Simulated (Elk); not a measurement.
**CoMo: equation of state with PBE**

CoMo:

```xyz
2
Lattice="2.6949 0.0000 0.0000 -1.3475 2.3339 0.0000 0.0000 0.0000 4.1836" Properties=species:S:1:pos:R:3 pbc="T T T"
Mo    0.0000    1.5559    0.0000
Co    1.3475    0.7780    2.0918
```

The cell comes from a database or a generator and needn't be the stable form of this composition.

```yaml
Program: Elk 11.2.3 (patched build)
Task: equation of state
Functional: PBE
Potentials_or_basis: APW+lo converged
rgkmax: 10
k_mesh: 11 × 11 × 7
Occupations: fermi-dirac, width 0.05 eV
Spin: collinear spin, ferromagnetic start
Seed_fields_in_the_spheres: "[1.0, 2.0] a.u."
```

```yaml
Equilibrium_volume: 13.27 Å³/atom
Bulk_modulus_at_fixed_shape_and_positions: 235 GPa
Pressure_derivative_of_the_bulk_modulus: "3.4 (rough: it moves with the points fitted)"
```

Energy against volume, from the lowest point:
| volume (Å³/atom) | energy (meV/atom) |
| --- | --- |
| 12.367 | 49.01 |
| 12.630 | 23.57 |
| 12.894 | 7.40 |
| 13.157 | 0.00 |
| 13.420 | 0.63 |
| 13.683 | 8.50 |
| 13.946 | 22.96 |

All runs of the series together: 31 min on 4 threads of Intel(R) Xeon(R) Gold 6455B (Sapphire Rapids), with other jobs on the host.

Caveat: no other magnetic states were tried; the cell was scaled at fixed shape and fractional positions, which overstates the stiffness of a crystal with free parameters, most of all of layers and chains.
